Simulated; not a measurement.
# AlBrH₄SeSi: one molecule under many settings

Aim: run AlBrH₄SeSi under a spread of inputs, and see what each costs and gives.

Program: an electronic-structure code, Gaussian basis. Level of theory: the settings change from run to run. These are calculated values, not measurements.

## (1) The geometry

An earlier PBE0-D4 in a triple-zeta def2 set relaxation fixed the geometry.

8 atoms, charge 0, spin multiplicity 1.

Atoms are counted from 1 here; the program's logs count them from 0.

Bond lengths: Al1–Se2 2.422 Å, Al1–Br4 2.634 Å, Al1–H5 1.579 Å, Al1–H6 1.580 Å, Se2–Si3 2.211 Å, Si3–Br4 2.315 Å, Si3–H7 1.480 Å, Si3–H8 1.480 Å. Angles: Se2–Al1–Br4 90.6°, Se2–Al1–H5 114.3°, Se2–Al1–H6 115.5°, Br4–Al1–H5 103.0°, Br4–Al1–H6 100.8°, H5–Al1–H6 123.8°, Al1–Se2–Si3 84.6°, Se2–Si3–Br4 105.2°, Se2–Si3–H7 117.0°, Se2–Si3–H8 115.8°, Br4–Si3–H7 102.7°, Br4–Si3–H8 103.9°, H7–Si3–H8 110.3°, Al1–Br4–Si3 77.9°.

## (2) RPA/def2-mTZVPP

in.yaml

```yaml
crystal:
  periodic: [false, false, false]
  atoms:
    - {symbol: Al, position_ang: [-0.535122, 1.364352, -0.733554]}
    - {symbol: Se, position_ang: [1.234446, 1.025501, 0.884339]}
    - {symbol: Si, position_ang: [0.639005, -1.101593, 0.776505]}
    - {symbol: Br, position_ang: [-0.797161, -1.239253, -1.033393]}
    - {symbol: H, position_ang: [-0.035050, 1.837493, -2.155132]}
    - {symbol: H, position_ang: [-1.946430, 1.737357, -0.128437]}
    - {symbol: H, position_ang: [-0.187833, -1.624291, 1.887410]}
    - {symbol: H, position_ang: [1.720244, -2.056666, 0.446360]}
basis:
  gaussian: {orbitals: def2-mTZVPP}
hamiltonian: {xc: {name: HF}}
correlation: {method: rpa}
```

Command:

```console
> dft run in.yaml --threads 4 --pin off --events-out ev --progress --plain --max-ram 10444MiB
```

The log of the run:

```text
Functional definition: HF
  name "HF"
  cite "Fock, Z. Phys. 61, 126 (1930) doi:10.1007/BF01340294"
  parent pbe
  exchange = exact_x
  correlation = 0
1284 factors; integrals over basis functions are off by at most 1.3e-3 eV
mean field evaluation 1: about -149812.2948 eV, gradient 1.7e1 eV
mean field evaluation 2: about -149812.3254 eV, gradient 1.7e1 eV
mean field evaluation 4: about -149813.6119 eV, gradient 2.5e0 eV
mean field evaluation 8: about -149813.6362 eV, gradient 1.3e-1 eV
mean field -149813.63630862 eV, -5505.5495870118 hartree, gradient 2.9e-6 eV, S^2 0.000000; 0 other end points of the search recorded, 0 dependent functions left out
28 core orbitals not correlated, not the lowest: weight in the atoms' cores, before any rotation towards them, 0.849 or more for the frozen orbitals, at most 0.105 for the correlated occupied ones
reference -149813.63630862 eV, -5505.5495870118 hartree; 22, 22 occupied and 91, 91 virtual orbitals, 1284 factors
Total energy: -149832.52348502 eV, -5506.2436779425 hartree
```

Wall time 2.3 s (4 threads of Arm Neoverse V2, shared host); peak memory 0.34 GiB.

## (3) rPW86-PBE/6-31G

Set apart from the defaults: high accuracy.

Edit in.yaml of step 2 so:

```diff
@@ -12,4 +12,5 @@
 basis:
-  gaussian: {orbitals: def2-mTZVPP}
-hamiltonian: {xc: {name: HF}}
-correlation: {method: rpa}
+  gaussian: {orbitals: 6-31G}
+hamiltonian: {xc: {name: rPW86-PBE}}
+accuracy: high
+output: {forces: true}
```

The command is unchanged.

The log of the run (excerpt; [...] marks lines left out):

```text
Functional definition: rPW86-PBE
  name "rPW86-PBE"
  cite "Murray, Lee & Langreth, J. Chem. Theory Comput. 5, 2754 (2009) doi:10.1021/ct900365q"
  cite "Perdew, Burke & Ernzerhof, Phys. Rev. Lett. 77, 3865 (1996) doi:10.1103/PhysRevLett.77.3865"
  parent pbe
[...]
1815 factors; integrals over basis functions are off by at most 5.1e-9 eV
[...]
mean field -149975.86068043 eV, -5511.5112227162 hartree, gradient 4.2e-8 eV, S^2 0.000000; 0 other end points of the search recorded, 0 dependent functions left out
[...]
reference -149975.86069479 eV, -5511.5112232439 hartree; 50, 50 occupied and 42, 42 virtual orbitals, 1815 factors
Total energy: -149975.86069479 eV, -5511.5112232439 hartree
Atom 0 at    -0.535122     1.364352    -0.733554 Å, force    -0.480576     0.854256    -0.487826 eV/Å
Atom 1 at     1.234446     1.025501     0.884339 Å, force     1.122157     1.684254     0.651709 eV/Å
Atom 2 at     0.639005    -1.101593     0.776505 Å, force     0.615088    -1.421004     1.110546 eV/Å
Atom 3 at    -0.797161    -1.239253    -1.033393 Å, force    -1.164503    -0.760828    -1.435351 eV/Å
Atom 4 at    -0.035050     1.837493    -2.155132 Å, force     0.107315     0.093511    -0.271443 eV/Å
Atom 5 at    -1.946430     1.737357    -0.128437 Å, force    -0.274872     0.048226     0.140073 eV/Å
Atom 6 at    -0.187833    -1.624291     1.887410 Å, force    -0.269158    -0.179722     0.358147 eV/Å
Atom 7 at     1.720244    -2.056666     0.446360 Å, force     0.344549    -0.318692    -0.065855 eV/Å
Dipole moment:    -0.009907    -0.391100     0.087943 e Å
```

Wall time 9.5 s (4 threads of Arm Neoverse V2, shared host); peak memory 0.39 GiB.

Largest force 2.126 eV/Å, dipole 1.93 D.

## (4) revPBE0/cc-pVDZ

Options: multiplicity 3, a grid of angular degree 47, D3(BJ) dispersion, high accuracy, the search for lower states set to light.

Edit in.yaml of step 3 so:

```diff
@@ -12,5 +12,7 @@
 basis:
-  gaussian: {orbitals: 6-31G}
-hamiltonian: {xc: {name: rPW86-PBE}}
+  gaussian: {orbitals: cc-pVDZ, final_grid: {core_spheres: 20, valence_spheres: 16, degree: 47}}
+magnetization: {spin_polarized: true, initial_magnetization: 2}
+hamiltonian: {xc: {name: revPBE0}, dispersion: d3bj}
 accuracy: high
+scf: {lower_state_search: light}
 output: {forces: true}
```

Launched as before.

The log of the run (excerpt; [...] marks lines left out):

```text
Functional definition: revPBE0
  name "revPBE0"
  cite "Zhang & Yang, Phys. Rev. Lett. 80, 890 (1998) doi:10.1103/PhysRevLett.80.890"
  cite "Adamo & Barone, J. Chem. Phys. 110, 6158 (1999) doi:10.1063/1.478522"
  cite "Perdew, Burke & Ernzerhof, Phys. Rev. Lett. 77, 3865 (1996) doi:10.1103/PhysRevLett.77.3865"
[...]
2447 factors; integrals over basis functions are off by at most 4.6e-9 eV
[...]
mean field -149920.37136605 eV, -5509.4720280250 hartree, gradient 1.0e-7 eV, S^2 2.006333; 7 other end points of the search recorded, 0 dependent functions left out
[...]
reference -149920.37136987 eV, -5509.4720281654 hartree; 51, 49 occupied and 59, 61 virtual orbitals, 2447 factors
Total energy: -149920.93742314 eV, -5509.4928302392 hartree
Atom 0 at    -0.535122     1.364352    -0.733554 Å, force    -0.532759     0.379909    -0.756935 eV/Å
Atom 1 at     1.234446     1.025501     0.884339 Å, force     0.348396     0.922620     0.409234 eV/Å
Atom 2 at     0.639005    -1.101593     0.776505 Å, force     1.489376    -2.018918     2.164490 eV/Å
Atom 3 at    -0.797161    -1.239253    -1.033393 Å, force    -1.250606     0.457626    -1.710144 eV/Å
Atom 4 at    -0.035050     1.837493    -2.155132 Å, force     0.129402    -0.090192    -0.292409 eV/Å
Atom 5 at    -1.946430     1.737357    -0.128437 Å, force    -0.175517    -0.026263     0.263652 eV/Å
Atom 6 at    -0.187833    -1.624291     1.887410 Å, force    -0.203358     0.303432     0.222734 eV/Å
Atom 7 at     1.720244    -2.056666     0.446360 Å, force     0.195068     0.071787    -0.300622 eV/Å
Dipole moment:     0.247599     0.044695     0.227569 e Å
```

It took 26 s on 4 threads of Arm Neoverse V2, shared host; peak memory 0.93 GiB.

Largest force 3.314 eV/Å, dipole 1.63 D, ⟨S²⟩ 2.006.

## (5) r2SCANh/def2-TZVPP

This run has multiplicity 3, atoms shaken by 0.03 Å, a grid of angular degree 47, D3(BJ) dispersion, the search for lower states set to off.

in.yaml

```yaml
crystal:
  periodic: [false, false, false]
  atoms:
    - {symbol: Al, position_ang: [-0.551880, 1.367666, -0.755968]}
    - {symbol: Se, position_ang: [1.257551, 1.028553, 0.871277]}
    - {symbol: Si, position_ang: [0.615005, -1.078259, 0.722479]}
    - {symbol: Br, position_ang: [-0.771144, -1.197952, -1.024716]}
    - {symbol: H, position_ang: [-0.053171, 1.892386, -2.162510]}
    - {symbol: H, position_ang: [-1.950608, 1.730858, -0.090482]}
    - {symbol: H, position_ang: [-0.149957, -1.647129, 1.885062]}
    - {symbol: H, position_ang: [1.679534, -2.088171, 0.431183]}
basis:
  gaussian: {orbitals: def2-TZVPP, final_grid: {core_spheres: 20, valence_spheres: 16, degree: 47}}
magnetization: {spin_polarized: true, initial_magnetization: 2}
hamiltonian: {xc: {name: r2SCANh}, dispersion: d3bj}
scf: {lower_state_search: off}
output: {forces: true}
```

Launched as before.

The log of the run (excerpt; [...] marks lines left out):

```text
Warning: the engine holds no damping parameters fitted to this dispersion correction and functional, so the run takes those fitted to r2scanh beside the three-body term, which d3bj leaves out (hamiltonian.dispersion, under Limitations)
Functional definition: r2SCANh
  name "r2SCANh"
  cite "Bursch, Neugebauer, Ehlert & Grimme, J. Chem. Phys. 156, 134105 (2022) doi:10.1063/5.0086040"
  cite "Furness, Kaplan, Ning, Perdew & Sun, J. Phys. Chem. Lett. 11, 8208 (2020) doi:10.1021/acs.jpclett.0c02405"
  cite "Furness, Kaplan, Ning, Perdew & Sun, J. Phys. Chem. Lett. 11, 9248 (2020) doi:10.1021/acs.jpclett.0c03077"
  parent r2scan
[...]
1574 factors; their error is unknown
[...]
mean field -149932.18231373 eV, -5509.9060723464 hartree, gradient 2.5e-6 eV, S^2 2.012263; 0 other end points of the search recorded, 0 dependent functions left out
[...]
reference -149932.18232975 eV, -5509.9060729349 hartree; 51, 49 occupied and 185, 187 virtual orbitals, 1574 factors
Total energy: -149932.26759684 eV, -5509.9092064428 hartree
Atom 0 at    -0.551880     1.367666    -0.755968 Å, force    -0.108814     1.204163    -0.260195 eV/Å
Atom 1 at     1.257551     1.028553     0.871277 Å, force    -0.322279     1.224138    -0.233780 eV/Å
Atom 2 at     0.615005    -1.078259     0.722479 Å, force     1.435501    -2.837928     2.322762 eV/Å
Atom 3 at    -0.771144    -1.197952    -1.024716 Å, force    -0.786578     0.115860    -1.106706 eV/Å
Atom 4 at    -0.053171     1.892386    -2.162510 Å, force     0.016099    -0.259119    -0.103706 eV/Å
Atom 5 at    -1.950608     1.730858    -0.090482 Å, force     0.075947    -0.156416     0.099990 eV/Å
Atom 6 at    -0.149957    -1.647129     1.885062 Å, force    -0.073965     0.469991    -0.342317 eV/Å
Atom 7 at     1.679534    -2.088171     0.431183 Å, force    -0.235912     0.239311    -0.376048 eV/Å
Dipole moment:     0.170600    -0.225935     0.149223 e Å
Checks for a lower state left out: stability, starts, cluster_reference, orbital_swaps, neighbouring_geometries, increment
```

It took 22 s on 4 threads of Arm Neoverse V2, shared host; peak memory 1 GiB.

Largest force 3.938 eV/Å, dipole 1.54 D, ⟨S²⟩ 2.012.

## (6) BLYP/pcseg-2

Options: atoms shaken by 0.03 Å, D4 dispersion, the search for lower states set to light.

in.yaml

```yaml
crystal:
  periodic: [false, false, false]
  atoms:
    - {symbol: Al, position_ang: [-0.507160, 1.364386, -0.748934]}
    - {symbol: Se, position_ang: [1.201522, 0.996621, 0.908741]}
    - {symbol: Si, position_ang: [0.666890, -1.114571, 0.840963]}
    - {symbol: Br, position_ang: [-0.795279, -1.256244, -1.080695]}
    - {symbol: H, position_ang: [-0.021327, 1.894262, -2.159473]}
    - {symbol: H, position_ang: [-1.936735, 1.751492, -0.130372]}
    - {symbol: H, position_ang: [-0.143628, -1.629573, 1.891426]}
    - {symbol: H, position_ang: [1.700775, -2.056435, 0.434062]}
basis:
  gaussian: {orbitals: pcseg-2}
hamiltonian: {xc: {name: BLYP}, dispersion: d4}
scf: {lower_state_search: light}
output: {forces: true}
```

Launched as before.

The log of the run (excerpt; [...] marks lines left out):

```text
Functional definition: BLYP
  name "BLYP"
  cite "Becke, Phys. Rev. A 38, 3098 (1988) doi:10.1103/PhysRevA.38.3098"
  cite "Lee, Yang & Parr, Phys. Rev. B 37, 785 (1988) doi:10.1103/PhysRevB.37.785"
[...]
1465 factors; their error is unknown
[...]
mean field -149943.55044775 eV, -5510.3238435661 hartree, gradient 2.6e-5 eV, S^2 0.000000; 0 other end points of the search recorded, 0 dependent functions left out
[...]
reference -149943.55084698 eV, -5510.3238582375 hartree; 50, 50 occupied and 160, 160 virtual orbitals, 1465 factors
Total energy: -149944.14129273 eV, -5510.3455567184 hartree
Atom 0 at    -0.507160     1.364386    -0.748934 Å, force    -0.656346     0.164454    -0.180507 eV/Å
Atom 1 at     1.201522     0.996621     0.908741 Å, force     0.610809     0.857167     0.344270 eV/Å
Atom 2 at     0.666890    -1.114571     0.840963 Å, force    -0.112143    -0.102089    -1.211055 eV/Å
Atom 3 at    -0.795279    -1.256244    -1.080695 Å, force     0.104087    -0.035861     0.235084 eV/Å
Atom 4 at    -0.021327     1.894262    -2.159473 Å, force     0.045696    -0.031601     0.072692 eV/Å
Atom 5 at    -1.936735     1.751492    -0.130372 Å, force     0.275782    -0.061194    -0.126107 eV/Å
Atom 6 at    -0.143628    -1.629573     1.891426 Å, force    -0.650174    -0.471365     0.858885 eV/Å
Atom 7 at     1.700775    -2.056435     0.434062 Å, force     0.382289    -0.319511     0.006737 eV/Å
Dipole moment:     0.110611    -0.405073     0.167991 e Å
```

Run time: 3.5 s. Hardware: 4 threads of Arm Neoverse V2, shared host; peak memory 0.31 GiB.

Largest force 1.221 eV/Å, dipole 2.17 D.

[end of part 1 of 2]
